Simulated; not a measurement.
**LuPt3: response to strain**

Aim: deform LuPt3 (equal xx and yy strain of +2 %) and compute stress, forces and field gradients with LAPW, PAW and all-electron datasets made for the crystal.

Program: an electronic-structure code. Level of theory: DFT LDA, scalar-relativistic. These are calculated values, not measurements.

## Step 1: The system as given

Symmetry: Pm-3m, No. 221, cubic system. Conventional cell: a = 4.027 Å, b = 4.027 Å, c = 4.027 Å, α = 90.00°, β = 90.00°, γ = 90.00°. Around Lu (site symmetry m-3m) lie 12 Pt at 2.85 Å. Pt (site symmetry 4/mmm) is surrounded by 4 Lu at 2.85 Å and 8 Pt at 2.85 Å.

Structure file:

```
Lu Pt
1.0
     4.02700    0.00000    0.00000
     0.00000    4.02700    0.00000
     0.00000    0.00000    4.02700
Lu Pt
1 3
Cartesian
  0.0000 0.0000 0.0000
  0.0000 2.0135 2.0135
  2.0135 0.0000 2.0135
  2.0135 2.0135 0.0000
```

Atoms are numbered in the order of the input: Lu1, Pt2, Pt3, Pt4.

## Step 2: The deformed structure

Space group Pm-3m before, P4/mmm after.

## Step 3: LAPW, all electrons

input.yaml reads:

```yaml
crystal:
  lattice:
    - [4.10754, 0.0, 0.0]
    - [0.0, 4.10754, 0.0]
    - [0.0, 0.0, 4.027]
  atoms:
    - { symbol: Lu, position: [0.0, 0.0, 0.0] }
    - { symbol: Pt, position: [0.0, 0.5, 0.5] }
    - { symbol: Pt, position: [0.5, 0.0, 0.5] }
    - { symbol: Pt, position: [0.5, 0.5, 0.0] }
kpoints:
  mp_grid: { grid: [8, 8, 8] }
  band_path:
    path:
      - [0.0, 0.0, 0.0]
      - [0.0, 0.5, 0.0]
      - [0.5, 0.5, 0.0]
      - [0.0, 0.0, 0.0]
      - [0.0, 0.0, 0.5]
      - [0.0, 0.5, 0.5]
      - [0.5, 0.5, 0.5]
      - [0.0, 0.0, 0.5]
      - [0.0, 0.5, 0.0]
    npoints: 5
scf:
  occupations: { method: fermi_dirac, width: 0.03 }
hamiltonian:
  xc: lda
  pseudopotentials: { kind: all_electron, lapw: { basis_error: 0.001 } }
output:
  forces: true
  stress: true
  eigenvalues: true
```

The run is started by

```
> dft run input.yaml --threads 1 --pin off --max-ram 4096MiB --backend cpu --events-out ev --progress --plain --runs-dir out
```

Output, shortened:

```text
LAPW: plane waves up to 8.257 Å⁻¹, error target 1.0e-3 eV per atom; small_component_spin mean_spin; Lu in spheres of 1.466 Å, 41 of its electrons in bands, Dirac shells []; Pt in spheres of 1.410 Å, 42 of its electrons in bands, Dirac shells []
[...]
Pseudopotentials: kind: all_electron
Pseudopotential: Lu, LAPW, valence charge 41, Koelling and Harmon's equation, gaussian nucleus
Pseudopotential: Pt, LAPW, valence charge 42, Koelling and Harmon's equation, gaussian nucleus
Functional definition: SPW92
[...]
Crystal: 4 atoms, lattice volume = 67.943 Å³
Basis set: ecut = 259.75871953864635 eV, 627 PW (Γ), exchange–correlation at level 2
Bands: 101, of which v1, the nominal top of the filled ones, is band 84 counted from 1 (83 counted from 0)
Symmetry: 16 space group operations
Space group: P4/mmm (ITA 123), of the structure as read, at distance tolerance 4.1e-5 Å
k-points: 75 of 512
[...]
SCF iter   1: F=—  HF=-1898048.452098 eV  |F-HF|=—  |Δ(HF+E_count)|=         —  Δρ=4.12e-2  dr2=1.66e0  ethr=9.93e-4  ⟨swp⟩=2.1  Hψ=45691  notcnv=0
[...]
the basis was enlarged: its passes take 1.2 MiB over the memory plan, 1 of 1 planned eigensolver slots
[...]
SCF iter  14: F=-1898046.353055 eV  HF=-1898046.353055 eV  |F-HF|=9.83e-8  |Δ(HF+E_count)|=    0.00e0  Δρ=4.50e-6  dr2=3.27e-8  ethr=6.06e-11  ⟨swp⟩=2.0  Hψ=22183  notcnv=0
[...]
NSCF: frozen V_eff on 41 k-points
SCF converged after 14 iterations
Free energy (F): -1898046.353055 eV
[...]
E sigma→0 (E₀):  -1898046.346989 eV
Entropy (-TS):   -0.012131 eV (-3.033 meV/atom)
Fermi energy:    24.866162 eV
[...]
--- Forces (eV/Å), atoms counted from 1 ---
  atom   1  Lu    -0.00000000     0.00000000     0.00000000
  atom   2  Pt     0.00000000    -0.00000000     0.00000000
  atom   3  Pt    -0.00000000    -0.00000000     0.00000000
  atom   4  Pt     0.00000000     0.00000000     0.00000000
[...]
--- Stress (GPa, compression-positive) ---
      -13.025483       0.000000       0.000000
        0.000000     -13.025483       0.000000
        0.000000       0.000000     -11.302937
  P = ⅓ Tr σ = -12.4513 GPa (-124.513 kbar)
--- Band table (eV; the first three rows and the last of 75) ---
[...]
```

It took 4.8 min on 1 thread of Arm Neoverse V2, shared host; peak memory 1.2 GiB.

Result: pressure -12.45 GPa; no gap.

## Step 4: Frozen-core PAW

input.yaml reads:

```yaml
crystal:
  lattice:
    - [4.10754, 0.0, 0.0]
    - [0.0, 4.10754, 0.0]
    - [0.0, 0.0, 4.027]
  atoms:
    - { symbol: Lu, position: [0.0, 0.0, 0.0] }
    - { symbol: Pt, position: [0.0, 0.5, 0.5] }
    - { symbol: Pt, position: [0.5, 0.0, 0.5] }
    - { symbol: Pt, position: [0.5, 0.5, 0.0] }
kpoints:
  mp_grid: { grid: [8, 8, 8] }
scf:
  occupations: { method: fermi_dirac, width: 0.03 }
hamiltonian:
  xc: lda
  pseudopotentials: { kind: paw }
output:
  forces: true
  stress: true
  eigenvalues: true
  efg: { contact_densities: true }
```

The run is started by

```
> dft run input.yaml --threads 1 --pin off --max-ram 4096MiB --backend cpu --events-out ev --progress --plain --runs-dir out
```

Output, shortened:

```text
Lu, Pt: output.efg is read without spin–orbit coupling, which moves field gradients at and beside such atoms by some per cent and up to a factor of two; PAW files take it under magnetization.noncollinear and magnetization.spin_orbit
[...]
Pseudopotentials: kind: paw
Pseudopotential: Lu, paw, valence charge 25, recommended cutoff 420 eV (normal)
Pseudopotential: Pt, paw, valence charge 18, recommended cutoff 420 eV (normal)
[... 1 set-up line as earlier in the session ...]
[...]
Crystal: 4 atoms, lattice volume = 67.943 Å³
Basis set: ecut = 420 eV, 1341 PW (Γ)
Bands: 48, of which v1, the nominal top of the filled ones, is band 40 counted from 1 (39 counted from 0)
[... 2 set-up lines as earlier in the session ...]
k-points: 75 of 512
[...]
--- Stress (GPa, compression-positive) ---
      -13.030158       0.000000       0.000000
        0.000000     -13.030158       0.000000
        0.000000       0.000000     -11.312795
  P = ⅓ Tr σ = -12.4577 GPa (-124.577 kbar)
--- PAW observables at the nuclei: V_zz in 10²¹ V/m², potentials from the cell's mean, atoms counted from 1 ---
  atom   1  Lu V_zz =    +0.225611   η = 0.0000   by run symmetry: allowed
            electrostatic potential = -13880.830528 V   contact ρ = 6938650.293378 e/Å³
  atom   2  Pt V_zz =    -5.372724   η = 0.0195   by run symmetry: allowed
            electrostatic potential = -16126.006174 V   contact ρ = 12038609.882120 e/Å³
  atom   3  Pt V_zz =    -5.372724   η = 0.0195   by run symmetry: allowed
            electrostatic potential = -16126.006174 V   contact ρ = 12038609.882120 e/Å³
  atom   4  Pt V_zz =    -3.666924   η = 0.0000   by run symmetry: allowed
            electrostatic potential = -16125.999024 V   contact ρ = 12038606.723578 e/Å³
--- Band table (eV; the first three rows and the last of 75) ---
[...]
```

Wall time 18 s (1 thread of Arm Neoverse V2, shared host); peak memory 0.51 GiB.

In short: pressure -12.46 GPa; no gap; Vzz Lu1 0.23 (η = 0.00), Pt2 -5.37 (η = 0.02), Pt4 -3.67 (η = 0.00) (10²¹ V/m²).

## Step 5: Datasets made for this crystal

Edit input.yaml of step 4 so:

```diff
@@ -16,3 +16,3 @@
   xc: lda
-  pseudopotentials: { kind: paw }
+  pseudopotentials: { kind: all_electron, datasets: crystal }
 output:
```

The run is started by

```
> dft run input.yaml --threads 1 --pin off --max-ram 4096MiB --backend cpu --events-out ev --progress --plain --runs-dir out
```

Output, shortened:

```text
[...]
Lu, Pt: output.efg is read without spin–orbit coupling, which moves field gradients at and beside such atoms by some per cent and up to a factor of two; PAW files take it under magnetization.noncollinear and magnetization.spin_orbit
[...]
[... 1 set-up line as earlier in the session ...]
Pseudopotential: Lu, paw, valence charge 25, recommended cutoff 340 eV (normal), Koelling and Harmon's equation, gaussian nucleus
Pseudopotential: Pt, paw, valence charge 18, recommended cutoff 340 eV (normal), Koelling and Harmon's equation, gaussian nucleus
[... 1 set-up line as earlier in the session ...]
[...]
Crystal: 4 atoms, lattice volume = 67.943 Å³
Basis set: ecut = 340 eV, 957 PW (Γ)
Bands: 48, of which v1, the nominal top of the filled ones, is band 40 counted from 1 (39 counted from 0)
[... 2 set-up lines as earlier in the session ...]
[...]
--- Stress (GPa, compression-positive) ---
      -13.024674       0.000000       0.000000
        0.000000     -13.024674       0.000000
        0.000000       0.000000     -11.302375
  P = ⅓ Tr σ = -12.4506 GPa (-124.506 kbar)
--- PAW observables at the nuclei: V_zz in 10²¹ V/m², potentials from the cell's mean, atoms counted from 1 ---
  atom   1  Lu V_zz =    +0.205134   η = 0.0000   by run symmetry: allowed
            electrostatic potential = -13874.995637 V   contact ρ = 6935400.653481 e/Å³
  atom   2  Pt V_zz =    -5.360058   η = 0.0163   by run symmetry: allowed
            electrostatic potential = -16119.600305 V   contact ρ = 12031249.148812 e/Å³
  atom   3  Pt V_zz =    -5.360058   η = 0.0163   by run symmetry: allowed
            electrostatic potential = -16119.600305 V   contact ρ = 12031249.148821 e/Å³
  atom   4  Pt V_zz =    -3.619345   η = 0.0000   by run symmetry: allowed
            electrostatic potential = -16119.598245 V   contact ρ = 12031246.057290 e/Å³
--- Band table (eV; the first three rows and the last of 75) ---
[...]
```

Wall time 66 s (1 thread of Arm Neoverse V2, shared host); peak memory 1.1 GiB.

Read from it: pressure -12.45 GPa; no gap; Vzz Lu1 0.21 (η = 0.00), Pt2 -5.36 (η = 0.02), Pt4 -3.62 (η = 0.00) (10²¹ V/m²).

## Step 6: Stress and forces compared

Stress (GPa, compression positive):

```csv
method,xx,yy,zz,yz,xz,xy
LAPW,-13.03,-13.03,-11.30,0.00,0.00,0.00
PAW,-13.03,-13.03,-11.31,0.00,0.00,0.00
crystal datasets,-13.02,-13.02,-11.30,0.00,0.00,0.00
```

```
          method  pressure (GPa)  Vzz Lu1 (10²¹ V/m²)  Vzz Pt2 (10²¹ V/m²)  Vzz Pt4 (10²¹ V/m²)  SCF cycles, by the record's count
            LAPW          -12.45                    –                    –                    –                                 14
             PAW          -12.46                 0.23                -5.37                -3.67                                  8
crystal datasets          -12.45                 0.21                -5.36                -3.62                                 13
```

## Step 7: Summary of results

| quantity | value |
| --- | --- |
| pressure | LAPW -12.45, PAW -12.46, crystal datasets -12.45 GPa |
| largest shear or deviatoric stress (LAPW) | 1.15 GPa |

In words: The largest part of the stress beyond the pressure is 1.15 GPa in size, in the zz component; the atoms are carried along and not relaxed. No run of the undeformed cell stands beside it, so pressure and stress hold what the given cell had before the change, as far as its symmetry allows. PAW: stress within 0.01 GPa of LAPW. Crystal datasets: stress within 0.01 GPa of LAPW. Spin-orbit coupling is left out, though the cell holds Pt; in elements this heavy it can shift bands and gaps by tenths of an eV.
